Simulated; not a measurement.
# H₄O₂Se₂Zr: a spread of methods and bases

Aim: run H₄O₂Se₂Zr under a spread of inputs, and see what each costs and gives.

Computed with an electronic-structure code, Gaussian basis. Level: the settings change from run to run.

## 1. The molecule

The structure was relaxed beforehand with PBE0-D4 in a triple-zeta def2 set. Zr takes a core potential in def2 sets; no spin-orbit term is included.

SMILES `[OH][Zr]([OH])([SeH])[SeH]`, 9 atoms, charge 0, spin multiplicity 1.

Atoms are counted from 1 here; the program's logs count them from 0.

Bond lengths: O1–Zr2 1.898 Å, O1–H6 0.953 Å, Zr2–O3 1.898 Å, Zr2–Se4 2.595 Å, Zr2–Se5 2.595 Å, O3–H7 0.953 Å, Se4–H8 1.473 Å, Se5–H9 1.473 Å. Angles: Zr2–O1–H6 168.4°, O1–Zr2–O3 116.4°, O1–Zr2–Se4 103.8°, O1–Zr2–Se5 111.2°, O3–Zr2–Se4 111.2°, O3–Zr2–Se5 103.8°, Se4–Zr2–Se5 110.5°, Zr2–O3–H7 168.3°, Zr2–Se4–H8 89.2°, Zr2–Se5–H9 89.2°.

As a file:

```mol
H4O2Se2Zr
  3D, bonds by distance, orders not assigned

  9  8  0  0  0  0  0  0  0  0999 V2000
   -0.7533    0.9093   -1.6209 O   0  0
    0.0968    0.0508   -0.1570 Zr  0  0
    1.9580   -0.2768   -0.3341 O   0  0
   -1.2238   -2.1670    0.1139 Se  0  0
   -0.0787    1.4830    2.0004 Se  0  0
   -1.0091    1.4262   -2.3801 H   0  0
    2.8519   -0.4582   -0.6117 H   0  0
   -0.3095   -2.5553    1.2009 H   0  0
   -1.5322    1.5880    1.7886 H   0  0
  1  2  8  0
  2  3  8  0
  2  4  8  0
  2  5  8  0
  1  6  8  0
  3  7  8  0
  4  8  8  0
  5  9  8  0
M  END
```

## 2. SVWN5/def2-TZVPP

This run has atoms shaken by 0.03 Å.

Input file in.yaml:

```yaml
crystal:
  periodic: [false, false, false]
  atoms:
    - {symbol: O, position_ang: [-0.748438, 0.937146, -1.621320]}
    - {symbol: Zr, position_ang: [0.090097, 0.013499, -0.179020]}
    - {symbol: O, position_ang: [1.971236, -0.237729, -0.384541]}
    - {symbol: Se, position_ang: [-1.185937, -2.128724, 0.118508]}
    - {symbol: Se, position_ang: [-0.070967, 1.442889, 2.007582]}
    - {symbol: H, position_ang: [-1.022366, 1.453630, -2.358199]}
    - {symbol: H, position_ang: [2.859279, -0.482100, -0.550440]}
    - {symbol: H, position_ang: [-0.288344, -2.540525, 1.193287]}
    - {symbol: H, position_ang: [-1.538369, 1.615787, 1.770599]}
basis:
  gaussian: {orbitals: def2-TZVPP}
hamiltonian: {xc: {name: SVWN5}}
output: {forces: true}
```

On the command line:

```
$ dft run in.yaml --threads 4 --pin off --events-out ev --progress --plain --max-ram 11315MiB
```

Log, cut to the lines that bear on the results:

```text
Functional definition: SVWN5
  name "SVWN5"
  cite "Dirac, Proc. Camb. Phil. Soc. 26, 376 (1930) doi:10.1017/S0305004100016108"
  cite "Slater, Phys. Rev. 81, 385 (1951) doi:10.1103/PhysRev.81.385"
  cite "Vosko, Wilk & Nusair, Can. J. Phys. 58, 1200 (1980) doi:10.1139/p80-159"
[...]
1624 factors; their error is unknown
[...]
mean field -135929.77663010 eV, -4995.3271546444 hartree, gradient 5.5e-5 eV, S^2 0.000000; 0 other end points of the search recorded, 0 dependent functions left out
[...]
reference -135929.77669301 eV, -4995.3271569562 hartree; 50, 50 occupied and 220, 220 virtual orbitals, 1624 factors
Total energy: -135929.77669301 eV, -4995.3271569562 hartree
Atom 0 at    -0.748438     0.937146    -1.621320 Å, force     0.438693    -1.079318     1.399980 eV/Å
Atom 1 at     0.090097     0.013499    -0.179020 Å, force     0.691414     1.182776    -0.087788 eV/Å
Atom 2 at     1.971236    -0.237729    -0.384541 Å, force    -2.028386     0.383707     0.423123 eV/Å
Atom 3 at    -1.185937    -2.128724     0.118508 Å, force    -0.669414    -0.493367    -0.328917 eV/Å
Atom 4 at    -0.070967     1.442889     2.007582 Å, force    -0.243750    -0.196558    -0.381074 eV/Å
Atom 5 at    -1.022366     1.453630    -2.358199 Å, force    -0.359503     0.764135    -1.069301 eV/Å
Atom 6 at     2.859279    -0.482100    -0.550440 Å, force     1.570226    -0.423686    -0.315272 eV/Å
Atom 7 at    -0.288344    -2.540525     1.193287 Å, force     0.304761    -0.070905     0.330269 eV/Å
Atom 8 at    -1.538369     1.615787     1.770599 Å, force     0.295960    -0.066783     0.028980 eV/Å
Dipole moment:     0.294672     0.064685    -0.534297 e Å
```

Wall time 2.7 s (4 threads of Arm Neoverse V2, shared host); peak memory 0.42 GiB.

Largest force 2.107 eV/Å, dipole 2.95 D.

## 3. LC-wPBE/ANO-RCC-VTZP

Options: unrestricted orbitals, atoms shaken by 0.15 Å.

Input file in.yaml:

```yaml
crystal:
  periodic: [false, false, false]
  atoms:
    - {symbol: O, position_ang: [-0.858909, 1.039420, -1.770646]}
    - {symbol: Zr, position_ang: [0.156745, 0.189826, -0.167770]}
    - {symbol: O, position_ang: [2.082612, -0.475801, -0.397996]}
    - {symbol: Se, position_ang: [-1.286570, -2.133253, 0.151098]}
    - {symbol: Se, position_ang: [-0.116234, 1.391027, 1.825902]}
    - {symbol: H, position_ang: [-1.186989, 1.513804, -2.554414]}
    - {symbol: H, position_ang: [2.576406, -0.464285, -0.618282]}
    - {symbol: H, position_ang: [-0.279622, -2.398014, 1.430089]}
    - {symbol: H, position_ang: [-1.667321, 1.597738, 1.774996]}
basis:
  gaussian: {orbitals: ANO-RCC-VTZP}
magnetization: {spin_polarized: true, initial_magnetization: 0}
hamiltonian: {xc: {name: LC-wPBE}}
```

Launched as before.

Log, cut to the lines that bear on the results:

```text
Functional definition: LC-wPBE
  name "LC-wPBE"
  cite "Vydrov & Scuseria, J. Chem. Phys. 125, 234109 (2006) doi:10.1063/1.2409292"
  cite "Heyd & Scuseria, J. Chem. Phys. 120, 7274 (2004) doi:10.1063/1.1668634"
  cite "Ernzerhof & Perdew, J. Chem. Phys. 109, 3313 (1998) doi:10.1063/1.476928"
  cite "Perdew, Burke & Ernzerhof, Phys. Rev. Lett. 77, 3865 (1996) doi:10.1103/PhysRevLett.77.3865"
  parent pbe
[...]
2073 factors; their error is unknown
606 factors; integrals over basis functions are off by at most 2.7e-5 eV
[...]
mean field -234283.97021669 eV, -8609.7771020849 hartree, gradient 3.3e-5 eV, S^2 0.000000; 0 other end points of the search recorded, 0 dependent functions left out
reference -234283.97021672 eV, -8609.7771020858 hartree; 64, 64 occupied and 206, 206 virtual orbitals, 2073 factors
Total energy: -234283.97021672 eV, -8609.7771020858 hartree
Relativity: scalar
```

Wall time 28 s (4 threads of Arm Neoverse V2, shared host); peak memory 1.5 GiB.

⟨S²⟩ 0.000.

## 4. wB97X/cc-pVTZ-DK

Options: multiplicity 3.

Input file in.yaml:

```yaml
crystal:
  periodic: [false, false, false]
  atoms:
    - {symbol: O, position_ang: [-0.753339, 0.909251, -1.620895]}
    - {symbol: Zr, position_ang: [0.096769, 0.050813, -0.156950]}
    - {symbol: O, position_ang: [1.957982, -0.276778, -0.334060]}
    - {symbol: Se, position_ang: [-1.223841, -2.167022, 0.113885]}
    - {symbol: Se, position_ang: [-0.078741, 1.482994, 2.000411]}
    - {symbol: H, position_ang: [-1.009117, 1.426239, -2.380137]}
    - {symbol: H, position_ang: [2.851936, -0.458201, -0.611700]}
    - {symbol: H, position_ang: [-0.309486, -2.555260, 1.200880]}
    - {symbol: H, position_ang: [-1.532162, 1.587964, 1.788566]}
basis:
  gaussian: {orbitals: cc-pVTZ-DK}
magnetization: {spin_polarized: true, initial_magnetization: 2}
hamiltonian: {xc: {name: wB97X}}
output: {forces: true}
```

Same command.

Log, cut to the lines that bear on the results:

```text
Functional definition: wB97X
  name "wB97X"
  cite "Chai & Head-Gordon, J. Chem. Phys. 128, 084106 (2008) doi:10.1063/1.2834918"
  cite "Becke, J. Chem. Phys. 107, 8554 (1997) doi:10.1063/1.475007"
[...]
  # The coefficients of nought are those of the uniform gas.
[...]
      + exact_x_lr(omega)
[...]
      + integral(e_c_pw_opposite_spin*poly(b97_u_opposite, 1, cos1, cos2, cos3, cos4))
2007 factors; their error is unknown
351 factors; integrals over basis functions are off by at most 5.7e-5 eV
[...]
mean field -234329.10099717 eV, -8611.4356276766 hartree, gradient 7.9e-6 eV, S^2 2.015164; 6 other end points of the search recorded, 0 dependent functions left out
[...]
reference -234329.10093993 eV, -8611.4356255731 hartree; 65, 63 occupied and 214, 216 virtual orbitals, 2007 factors
Total energy: -234329.10093993 eV, -8611.4356255731 hartree
Relativity: scalar
Atom 0 at    -0.753339     0.909251    -1.620895 Å, force    -0.892431     0.866270    -0.982476 eV/Å
Atom 1 at     0.096769     0.050813    -0.156950 Å, force     0.810583     0.425584    -1.315338 eV/Å
Atom 2 at     1.957982    -0.276778    -0.334060 Å, force     1.484131    -0.555377     0.021866 eV/Å
Atom 3 at    -1.223841    -2.167022     0.113885 Å, force    -0.609166    -1.174370     0.731871 eV/Å
Atom 4 at    -0.078741     1.482994     2.000411 Å, force    -0.625475     0.525988     1.271908 eV/Å
Atom 5 at    -1.009117     1.426239    -2.380137 Å, force    -0.035734    -0.103521     0.097371 eV/Å
Atom 6 at     2.851936    -0.458201    -0.611700 Å, force    -0.091225     0.036789     0.108748 eV/Å
Atom 7 at    -0.309486    -2.555260     1.200880 Å, force    -0.165830    -0.093517    -0.083441 eV/Å
Atom 8 at    -1.532162     1.587964     1.788566 Å, force     0.125147     0.072154     0.149490 eV/Å
Dipole moment:     0.152658     0.080353    -0.248171 e Å
```

Run time: 3.1 min. Hardware: 4 threads of Arm Neoverse V2, shared host; peak memory 3.6 GiB.

Largest force 1.603 eV/Å, dipole 1.45 D, ⟨S²⟩ 2.015.

## 5. r2SCAN0/def2-TZVP

Set apart from the defaults: atoms shaken by 0.08 Å, D3(BJ) with three-body dispersion.

Input file in.yaml:

```yaml
crystal:
  periodic: [false, false, false]
  atoms:
    - {symbol: O, position_ang: [-0.821579, 0.789563, -1.664073]}
    - {symbol: Zr, position_ang: [0.085639, 0.195078, -0.110735]}
    - {symbol: O, position_ang: [2.026554, -0.169261, -0.514324]}
    - {symbol: Se, position_ang: [-1.078133, -2.279180, 0.152824]}
    - {symbol: Se, position_ang: [-0.111856, 1.635265, 1.981452]}
    - {symbol: H, position_ang: [-1.033427, 1.354117, -2.481338]}
    - {symbol: H, position_ang: [2.893797, -0.550298, -0.634744]}
    - {symbol: H, position_ang: [-0.210524, -2.528118, 1.162467]}
    - {symbol: H, position_ang: [-1.519983, 1.479996, 1.744544]}
basis:
  gaussian: {orbitals: def2-TZVP}
hamiltonian: {xc: {name: r2SCAN0}, dispersion: d3bjatm}
output: {forces: true}
```

Launched as before.

Log, cut to the lines that bear on the results:

```text
Functional definition: r2SCAN0
  name "r2SCAN0"
  cite "Bursch, Neugebauer, Ehlert & Grimme, J. Chem. Phys. 156, 134105 (2022) doi:10.1063/5.0086040"
  cite "Furness, Kaplan, Ning, Perdew & Sun, J. Phys. Chem. Lett. 11, 8208 (2020) doi:10.1021/acs.jpclett.0c02405"
  cite "Furness, Kaplan, Ning, Perdew & Sun, J. Phys. Chem. Lett. 11, 9248 (2020) doi:10.1021/acs.jpclett.0c03077"
  parent r2scan
[...]
1701 factors; their error is unknown
[...]
mean field -136142.63211535 eV, -5003.1494494488 hartree, gradient 3.3e-5 eV, S^2 0.000000; 0 other end points of the search recorded, 0 dependent functions left out
[...]
reference -136142.63213302 eV, -5003.1494500980 hartree; 50, 50 occupied and 172, 172 virtual orbitals, 1701 factors
Total energy: -136142.72460970 eV, -5003.1528485535 hartree
Atom 0 at    -0.821579     0.789563    -1.664073 Å, force    -0.562809     1.919235    -2.041768 eV/Å
Atom 1 at     0.085639     0.195078    -0.110735 Å, force     2.176488    -2.449800    -1.417283 eV/Å
Atom 2 at     2.026554    -0.169261    -0.514324 Å, force    -2.198681     0.617952     0.695631 eV/Å
Atom 3 at    -1.078133    -2.279180     0.152824 Å, force    -1.518729     1.880806    -2.374672 eV/Å
Atom 4 at    -0.111856     1.635265     1.981452 Å, force     0.664563     0.321047     0.376084 eV/Å
Atom 5 at    -1.033427     1.354117    -2.481338 Å, force     0.578056    -1.680790     2.366234 eV/Å
Atom 6 at     2.893797    -0.550298    -0.634744 Å, force    -0.369044     0.097446     0.020446 eV/Å
Atom 7 at    -0.210524    -2.528118     1.162467 Å, force     2.020329    -0.675578     2.438941 eV/Å
Atom 8 at    -1.519983     1.479996     1.744544 Å, force    -0.790173    -0.030319    -0.063613 eV/Å
Dipole moment:     0.245657     0.401602    -0.404478 e Å
```

It took 10 s on 4 threads of Arm Neoverse V2, shared host; peak memory 0.86 GiB.

Largest force 3.570 eV/Å, dipole 2.98 D.

## 6. B97M-V/x2c-TZVPPall

Input file in.yaml:

```yaml
crystal:
  periodic: [false, false, false]
  atoms:
    - {symbol: O, position_ang: [-0.753339, 0.909251, -1.620895]}
    - {symbol: Zr, position_ang: [0.096769, 0.050813, -0.156950]}
    - {symbol: O, position_ang: [1.957982, -0.276778, -0.334060]}
    - {symbol: Se, position_ang: [-1.223841, -2.167022, 0.113885]}
    - {symbol: Se, position_ang: [-0.078741, 1.482994, 2.000411]}
    - {symbol: H, position_ang: [-1.009117, 1.426239, -2.380137]}
    - {symbol: H, position_ang: [2.851936, -0.458201, -0.611700]}
    - {symbol: H, position_ang: [-0.309486, -2.555260, 1.200880]}
    - {symbol: H, position_ang: [-1.532162, 1.587964, 1.788566]}
basis:
  gaussian: {orbitals: x2c-TZVPPall}
hamiltonian: {xc: {name: B97M-V}}
output: {forces: true}
```

The command is unchanged.

Log, cut to the lines that bear on the results:

```text
Functional definition: B97M-V
  name "B97M-V"
  cite "Mardirossian & Head-Gordon, J. Chem. Phys. 142, 074111 (2015) doi:10.1063/1.4907719"
  cite "Becke, J. Chem. Phys. 107, 8554 (1997) doi:10.1063/1.475007"
  cite "Vydrov & Van Voorhis, J. Chem. Phys. 133, 244103 (2010) doi:10.1063/1.3521275"
  # Of w^i u^j: cxij and so on, Table III.
[...]
  gx(w, u) = cx00 + cx01*u + cx02*u^2 + (cx10 + cx11*u)*w
  gss(w, u) = css00 + css02*u^2 + css10*w + (css32*w^3 + css42*w^4)*u^2
  gos(w, u) = cos00 + cos01*u + cos03*u^3 + cos10*w + cos32*w^3*u^2
[...]
      + integral(e_c_pw_mod_opposite_spin*gos(b97_w_opposite, b97_u_opposite)) + vv10(b, c)
1835 factors; their error is unknown
[...]
mean field -234279.04533309 eV, -8609.5961159505 hartree, gradient 3.0e-5 eV, S^2 0.000000; 0 other end points of the search recorded, 0 dependent functions left out
[...]
Total energy: -234279.04543791 eV, -8609.5961198027 hartree
Relativity: scalar
Atom 0 at    -0.753339     0.909251    -1.620895 Å, force    -0.152866     0.165761    -0.279072 eV/Å
Atom 1 at     0.096769     0.050813    -0.156950 Å, force    -0.035550    -0.018623     0.057333 eV/Å
Atom 2 at     1.957982    -0.276778    -0.334060 Å, force     0.350899    -0.061679    -0.042570 eV/Å
Atom 3 at    -1.223841    -2.167022     0.113885 Å, force     0.028773    -0.086723     0.071404 eV/Å
Atom 4 at    -0.078741     1.482994     2.000411 Å, force    -0.096585     0.051153     0.038893 eV/Å
Atom 5 at    -1.009117     1.426239    -2.380137 Å, force     0.071003    -0.113316     0.176617 eV/Å
Atom 6 at     2.851936    -0.458201    -0.611700 Å, force    -0.211681     0.039342     0.052082 eV/Å
Atom 7 at    -0.309486    -2.555260     1.200880 Å, force    -0.063522     0.038178    -0.082122 eV/Å
Atom 8 at    -1.532162     1.587964     1.788566 Å, force     0.109530    -0.014094     0.007436 eV/Å
Dipole moment:     0.354792     0.186488    -0.576233 e Å
```

Run time: 23 s. Hardware: 4 threads of Arm Neoverse V2, shared host; peak memory 0.73 GiB.

Largest force 0.359 eV/Å, dipole 3.37 D.

## 7. B3LYP/cc-pVTZ-DK

in.yaml, as its differences from that of step 6:

```diff
@@ -13,4 +13,4 @@
 basis:
-  gaussian: {orbitals: x2c-TZVPPall}
-hamiltonian: {xc: {name: B97M-V}}
+  gaussian: {orbitals: cc-pVTZ-DK}
+hamiltonian: {xc: {name: B3LYP}}
 output: {forces: true}
```

Launched as before.

Log, cut to the lines that bear on the results:

```text
Functional definition: B3LYP
  name "B3LYP"
  cite "Stephens, Devlin, Chabalowski & Frisch, J. Phys. Chem. 98, 11623 (1994) doi:10.1021/j100096a001"
  cite "Becke, Phys. Rev. A 38, 3098 (1988) doi:10.1103/PhysRevA.38.3098"
  cite "Lee, Yang & Parr, Phys. Rev. B 37, 785 (1988) doi:10.1103/PhysRevB.37.785"
  cite "Vosko, Wilk & Nusair, Can. J. Phys. 58, 1200 (1980) doi:10.1139/p80-159"
[...]
2036 factors; their error is unknown
[...]
mean field -234332.12816949 eV, -8611.5468742073 hartree, gradient 4.0e-5 eV, S^2 0.000000; 0 other end points of the search recorded, 0 dependent functions left out
[...]
reference -234332.12849916 eV, -8611.5468863226 hartree; 64, 64 occupied and 215, 215 virtual orbitals, 2036 factors
Total energy: -234332.12849916 eV, -8611.5468863226 hartree
Relativity: scalar
Atom 0 at    -0.753339     0.909251    -1.620895 Å, force    -0.132776     0.099506    -0.199891 eV/Å
Atom 1 at     0.096769     0.050813    -0.156950 Å, force    -0.073109    -0.038371     0.118364 eV/Å
Atom 2 at     1.957982    -0.276778    -0.334060 Å, force     0.257598    -0.033990    -0.002631 eV/Å
Atom 3 at    -1.223841    -2.167022     0.113885 Å, force    -0.134608    -0.199114    -0.009474 eV/Å
Atom 4 at    -0.078741     1.482994     2.000411 Å, force     0.020193     0.139087     0.195395 eV/Å
Atom 5 at    -1.009117     1.426239    -2.380137 Å, force    -0.030746     0.066100    -0.094797 eV/Å
Atom 6 at     2.851936    -0.458201    -0.611700 Å, force     0.111472    -0.023659    -0.036206 eV/Å
Atom 7 at    -0.309486    -2.555260     1.200880 Å, force     0.015333    -0.023836     0.023511 eV/Å
Atom 8 at    -1.532162     1.587964     1.788566 Å, force    -0.033357     0.014278     0.005729 eV/Å
Dipole moment:     0.363012     0.190806    -0.589582 e Å
```

It took 15 s on 4 threads of Arm Neoverse V2, shared host; peak memory 1.4 GiB.

Largest force 0.260 eV/Å, dipole 3.45 D.

## 8. HF/cc-pVTZ-DK

Set apart from the defaults: multiplicity 3, coordinates scaled by 1.05, high accuracy.

Input file in.yaml:

```yaml
crystal:
  periodic: [false, false, false]
  atoms:
    - {symbol: O, position_ang: [-0.791006, 0.954713, -1.701940]}
    - {symbol: Zr, position_ang: [0.101607, 0.053353, -0.164798]}
    - {symbol: O, position_ang: [2.055881, -0.290616, -0.350763]}
    - {symbol: Se, position_ang: [-1.285034, -2.275373, 0.119579]}
    - {symbol: Se, position_ang: [-0.082678, 1.557144, 2.100432]}
    - {symbol: H, position_ang: [-1.059573, 1.497551, -2.499143]}
    - {symbol: H, position_ang: [2.994533, -0.481111, -0.642285]}
    - {symbol: H, position_ang: [-0.324960, -2.683023, 1.260924]}
    - {symbol: H, position_ang: [-1.608770, 1.667362, 1.877995]}
basis:
  gaussian: {orbitals: cc-pVTZ-DK}
magnetization: {spin_polarized: true, initial_magnetization: 2}
hamiltonian: {xc: {name: HF}}
accuracy: high
```

Same command.

Log, cut to the lines that bear on the results:

```text
Functional definition: HF
  name "HF"
  cite "Fock, Z. Phys. 61, 126 (1930) doi:10.1007/BF01340294"
  parent pbe
[...]
4589 factors; integrals over basis functions are off by at most 9.1e-9 eV
[...]
mean field -234147.50951841 eV, -8604.7622639191 hartree, gradient 2.0e-8 eV, S^2 2.018723; 7 other end points of the search recorded, 0 dependent functions left out
reference -234147.50951841 eV, -8604.7622639191 hartree; 65, 63 occupied and 214, 216 virtual orbitals, 4589 factors
Total energy: -234147.50951841 eV, -8604.7622639191 hartree
Relativity: scalar
```

Wall time 5.7 min (4 threads of Arm Neoverse V2, shared host); peak memory 3.2 GiB.

⟨S²⟩ 2.019.

## 9. SVWN5/cc-pVTZ-DK

Set apart from the defaults: relativity set to scalar.

Input file in.yaml:

```yaml
crystal:
  periodic: [false, false, false]
  atoms:
    - {symbol: O, position_ang: [-0.753339, 0.909251, -1.620895]}
    - {symbol: Zr, position_ang: [0.096769, 0.050813, -0.156950]}
    - {symbol: O, position_ang: [1.957982, -0.276778, -0.334060]}
    - {symbol: Se, position_ang: [-1.223841, -2.167022, 0.113885]}
    - {symbol: Se, position_ang: [-0.078741, 1.482994, 2.000411]}
    - {symbol: H, position_ang: [-1.009117, 1.426239, -2.380137]}
    - {symbol: H, position_ang: [2.851936, -0.458201, -0.611700]}
    - {symbol: H, position_ang: [-0.309486, -2.555260, 1.200880]}
    - {symbol: H, position_ang: [-1.532162, 1.587964, 1.788566]}
basis:
  gaussian: {orbitals: cc-pVTZ-DK}
hamiltonian: {xc: {name: SVWN5}, pseudopotentials: {relativity: scalar}}
output: {forces: true}
```

Launched as before.

Log, cut to the lines that bear on the results:

```text
Functional definition: SVWN5
  name "SVWN5"
  cite "Dirac, Proc. Camb. Phil. Soc. 26, 376 (1930) doi:10.1017/S0305004100016108"
  cite "Slater, Phys. Rev. 81, 385 (1951) doi:10.1103/PhysRev.81.385"
  cite "Vosko, Wilk & Nusair, Can. J. Phys. 58, 1200 (1980) doi:10.1139/p80-159"
[...]
1866 factors; their error is unknown
[...]
mean field -233984.13473783 eV, -8598.7583514723 hartree, gradient 9.6e-6 eV, S^2 0.000000; 0 other end points of the search recorded, 0 dependent functions left out
[...]
reference -233984.13480495 eV, -8598.7583539390 hartree; 64, 64 occupied and 215, 215 virtual orbitals, 1866 factors
Total energy: -233984.13480495 eV, -8598.7583539390 hartree
Relativity: scalar
Atom 0 at    -0.753339     0.909251    -1.620895 Å, force     0.296449    -0.536400     0.800539 eV/Å
Atom 1 at     0.096769     0.050813    -0.156950 Å, force    -0.010266    -0.005380     0.016360 eV/Å
Atom 2 at     1.957982    -0.276778    -0.334060 Å, force    -0.953294     0.191145     0.266335 eV/Å
Atom 3 at    -1.223841    -2.167022     0.113885 Å, force     0.027598     0.301108    -0.166721 eV/Å
Atom 4 at    -0.078741     1.482994     2.000411 Å, force     0.205867    -0.178429    -0.212028 eV/Å
Atom 5 at    -1.009117     1.426239    -2.380137 Å, force    -0.179343     0.374896    -0.547579 eV/Å
Atom 6 at     2.851936    -0.458201    -0.611700 Å, force     0.642780    -0.131195    -0.205274 eV/Å
Atom 7 at    -0.309486    -2.555260     1.200880 Å, force     0.118304    -0.003621     0.107653 eV/Å
Atom 8 at    -1.532162     1.587964     1.788566 Å, force    -0.148096    -0.012124    -0.059285 eV/Å
Dipole moment:     0.354637     0.186401    -0.575986 e Å
```

Run time: 4.5 s. Hardware: 4 threads of Arm Neoverse V2, shared host; peak memory 0.58 GiB.

Largest force 1.008 eV/Å, dipole 3.37 D.

## 10. The runs in one table

```tsv
level	charge	multiplicity	geometry	functions	energy (eV)	time
SVWN5/def2-TZVPP	0	1	shaken	270	-135929.777	2.7 s
LC-wPBE/ANO-RCC-VTZP	0	1	shaken	270	-234283.970	28 s
wB97X/cc-pVTZ-DK	0	3	relaxed	279	-234329.101	3.1 min
r2SCAN0/def2-TZVP	0	1	shaken	222	-136142.725	10 s
B97M-V/x2c-TZVPPall	0	1	relaxed	293	-234279.045	23 s
B3LYP/cc-pVTZ-DK	0	1	relaxed	279	-234332.128	15 s
HF/cc-pVTZ-DK	0	3	scaled	279	-234147.510	5.7 min
SVWN5/cc-pVTZ-DK	0	1	relaxed	279	-233984.135	4.5 s
```

## 11. Outcome

| quantity | value |
| --- | --- |
| runs | 8 |
| quickest | SVWN5/def2-TZVPP, 2.7 s |
| slowest | HF/cc-pVTZ-DK, 5.7 min |
| spread of total energies, same state and geometry | 348.0 eV |
| dipole, same state and geometry | 3.37 to 3.45 D |

Run time spans a factor of 128, from SVWN5/def2-TZVPP to HF/cc-pVTZ-DK. The jobs differ in tasks and options as well as level. At the PBE0-D4/def2-TZVP geometry and in the same state, the sound runs without point charges leave forces up to 1.01 eV/Å (SVWN5/cc-pVTZ-DK), against 3.6 eV/Å where the atoms were moved. At that geometry and state the dipole changes by 2 % between the lowest and highest value.
